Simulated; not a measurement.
**HBrO (triplet): correlated methods under varied settings at distance Br1–H2 along a hydrogen transfer = 1.718 Å**

What do other methods and options give for HBrO (triplet) at this geometry, and how long do they take?

The runs use an electronic-structure code, Gaussian basis; the settings change from run to run.

8 further runs of the same task are left out: 1 for a mislabelled method, 4 that didn't finish, 3 set aside as unsound or not needed.

## (1) What is computed

The geometry derives from fragments relaxed apart (PBE0/def2-TZVP) and kept rigid, so it is no stationary point. A hydrogen atom is moved between rigid fragments. No spin-orbit coupling is included. The filled d shell of Br may be among the frozen orbitals whatever the setting's name suggests; the logs give the count.

3 atoms, charge 0, spin multiplicity 3.

Atoms are counted from 1 here; the program's logs count them from 0.

Bond lengths: Br1–H2 1.718 Å, H2–O3 1.040 Å. Angles: Br1–H2–O3 180.0°.

## (2) CCSDT(Q)/STO-3G

File in.yaml:

```yaml
crystal:
  periodic: [false, false, false]
  atoms:
    - {symbol: Br, position_ang: [0.000000, 0.000000, -1.492000]}
    - {symbol: H, position_ang: [0.000000, 0.000000, 0.226000]}
    - {symbol: O, position_ang: [0.000000, 0.000000, 1.266000]}
basis:
  gaussian: {orbitals: STO-3G}
magnetization: {spin_polarized: true, initial_magnetization: 2}
hamiltonian: {xc: {name: B3LYP}}
correlation: {method: ccsdt_q, electrons: outside_noble_gas}
```

Started as:

```bash
$ dft run in.yaml --threads 1 --pin off --events-out ev --progress --plain --max-ram 2393MiB
```

Output, shortened:

```text
Functional definition: B3LYP
  name "B3LYP"
  cite "Stephens, Devlin, Chabalowski & Frisch, J. Phys. Chem. 98, 11623 (1994) doi:10.1021/j100096a001"
  cite "Becke, Phys. Rev. A 38, 3098 (1988) doi:10.1103/PhysRevA.38.3098"
  cite "Lee, Yang & Parr, Phys. Rev. B 37, 785 (1988) doi:10.1103/PhysRevB.37.785"
  cite "Vosko, Wilk & Nusair, Can. J. Phys. 58, 1200 (1980) doi:10.1139/p80-159"
[...]
287 factors; integrals over basis functions are off by at most 9.7e-8 eV
[...]
mean field -71310.31364682 eV, -2620.6056906538 hartree, gradient 8.2e-7 eV, S^2 2.005570; 14 other end points of the search recorded, 0 dependent functions left out
15 core orbitals not correlated: weight in the atoms' cores, before any rotation towards them, 1.000 or more for the frozen orbitals, at most 0.000 for the correlated occupied ones
reference -71265.82427448 eV, -2618.9707363766 hartree; 8, 6 occupied and 1, 3 virtual orbitals, 287 factors
second order -0.61568593 eV of doubles, -0.15085645 eV of singles
cycle   1  -0.94695049 eV  change   -1.7e-1 eV  update   4.3e-2
[...]
cycle  28  -1.14756662 eV  change    2.8e-7 eV  update   1.0e-6
perturbative correction -0.00000744 eV, -0.0000002734 hartree
Total energy: -71266.97184854 eV, -2619.0129089455 hartree
```

Wall time 6 s (1 thread of Arm Neoverse V2, shared host).

From the report: ⟨S²⟩ of the determinant 2.006 (pure triplet: 2.00); correlation -1.1476 eV; T1 0.061; largest double amplitude 0.09. The orbitals are Kohn-Sham ones, so correlation energy and T1 don't compare with those on Hartree-Fock orbitals.

## (3) CCSD on UHF/cc-pVDZ

File in.yaml:

```yaml
crystal:
  periodic: [false, false, false]
  atoms:
    - {symbol: Br, position_ang: [0.000000, 0.000000, -1.492000]}
    - {symbol: H, position_ang: [0.000000, 0.000000, 0.226000]}
    - {symbol: O, position_ang: [0.000000, 0.000000, 1.266000]}
basis:
  gaussian: {orbitals: cc-pVDZ, fitting: {mean_field: def2-universal-jkfit}}
magnetization: {spin_polarized: true, initial_magnetization: 2}
hamiltonian: {pseudopotentials: {relativity: scalar}}
correlation: {method: ccsd, electrons: outside_noble_gas}
accuracy: high
scf: {lower_state_search: light}
output: {forces: true}
```

The command is unchanged.

Output, shortened:

```text
Functional definition: HF
  name "HF"
  cite "Fock, Z. Phys. 61, 126 (1930) doi:10.1007/BF01340294"
  parent pbe
[...]
361 factors; integrals over basis functions are off by at most 1.7e-1 eV
[...]
mean field -72720.61601637 eV, -2672.4333467975 hartree, gradient 1.8e-8 eV, S^2 2.035157; 18 other end points of the search recorded, 0 dependent functions left out
determinant -72720.61601637 eV, -2672.4333467975 hartree, with singles and doubles -72728.27665675 eV, -2672.7148701392 hartree
determinant -72720.37007041 eV, -2672.4243084504 hartree, with singles and doubles -72727.97093601 eV, -2672.7036351093 hartree
determinant -72720.30951834 eV, -2672.4220832029 hartree, with singles and doubles -72727.86630133 eV, -2672.6997898555 hartree
determinant -72719.59889547 eV, -2672.3959682940 hartree, with singles and doubles -72726.67967724 eV, -2672.6561822247 hartree
[...]
determinant -72719.28798223 eV, -2672.3845424432 hartree, with singles and doubles -72727.87378475 eV, -2672.7000648660 hartree
15 core orbitals not correlated: weight in the atoms' cores, before any rotation towards them, 1.000 or more for the frozen orbitals, at most 0.000 for the correlated occupied ones
reference -72720.61601637 eV, -2672.4333467975 hartree; 8, 6 occupied and 23, 25 virtual orbitals, 361 factors
second order -6.86985387 eV of doubles, -0.00000000 eV of singles
cycle   1  -7.66134796 eV  change    4.7e-6 eV  update   3.4e-6
[...]
cycle  13  -7.66134433 eV  change  -1.3e-10 eV  update   1.4e-9
[...]
Total energy: -72728.27736069 eV, -2672.7148960086 hartree
Relativity: scalar
Atom 0 at     0.000000     0.000000    -1.492000 Å, force     0.000000     0.000000    -1.413344 eV/Å
Atom 1 at     0.000000     0.000000     0.226000 Å, force    -0.000000    -0.000000     1.604901 eV/Å
Atom 2 at     0.000000     0.000000     1.266000 Å, force     0.000000    -0.000000    -0.191557 eV/Å
Dipole moment:     0.000000    -0.000000    -0.226685 e Å
```

It took 10 s on 1 thread of Arm Neoverse V2, shared host.

From the report: ⟨S²⟩ of the determinant 2.035 (pure triplet: 2.00); correlation -7.6613 eV; T1 0.013; largest double amplitude 0.05.

## (4) CASSCF(8,5)/cc-pVDZ

File in.yaml:

```yaml
crystal:
  periodic: [false, false, false]
  atoms:
    - {symbol: Br, position_ang: [0.000000, 0.000000, -1.492000]}
    - {symbol: H, position_ang: [0.000000, 0.000000, 0.226000]}
    - {symbol: O, position_ang: [0.000000, 0.000000, 1.266000]}
basis:
  gaussian: {orbitals: cc-pVDZ}
magnetization: {spin_polarized: false, initial_magnetization: 2}
correlation: {active_space: {window: {electrons: 8, orbitals: 5}}}
scf: {lower_state_search: light}
```

Launched as before.

Output, shortened:

```text
Functional definition: HF
  name "HF"
  cite "Fock, Z. Phys. 61, 126 (1930) doi:10.1007/BF01340294"
  parent pbe
[...]
488 factors; integrals over basis functions are off by at most 1.3e-3 eV
[...]
mean field -72047.97949006 eV, -2647.7144103850 hartree, gradient 9.3e-6 eV, S^2 2.000000; 16 other end points of the search recorded, 0 dependent functions left out
reference -72047.97949006 eV, -2647.7144103850 hartree; 23, 21 occupied and 23, 25 virtual orbitals, 488 factors
state -72047.98763594 eV, -2647.7147097409 hartree
Total energy: -72047.98763594 eV, -2647.7147097409 hartree
```

Run time: 20 s. Hardware: 1 thread of Arm Neoverse V2, shared host.

From the report: 25 determinants; active occupations 2.00, 2.00, 2.00, 1.00, 1.00.

## (5) The runs in one table

Where basis and cores are those of an earlier UCCSDT(Q)/cc-pVDZ run (-72056.1437 eV), and the state is the same kind, the miss against it is given.

| level | correlated | functions | energy (eV) | from UCCSDT(Q) (meV) | time |
| --- | --- | --- | --- | --- | --- |
| CCSDT(Q)/STO-3G (on B3LYP orbitals) | outside noble gas | 24 | -71266.9718 |  | 6 s |
| CCSD on UHF/cc-pVDZ (relativity set) | outside noble gas | 46 | -72728.2774 |  | 10 s |
| CASSCF(8,5)/cc-pVDZ |  | 46 | -72047.9876 | 8156.0 | 20 s |

## (6) What came out

| quantity | value |
| --- | --- |
| runs | 3 |
| quickest | CCSDT(Q)/STO-3G (on B3LYP orbitals), 6 s |
| slowest | CASSCF(8,5)/cc-pVDZ, 20 s |

Total energies in different bases, with other cores or another treatment of relativity can't be set against each other. CASSCF(8,5)/cc-pVDZ took 3 times as long as CCSDT(Q)/STO-3G (on B3LYP orbitals); the jobs differ in more than the method. Hartree-Fock, CASSCF and CASCI lack dynamic correlation by design.
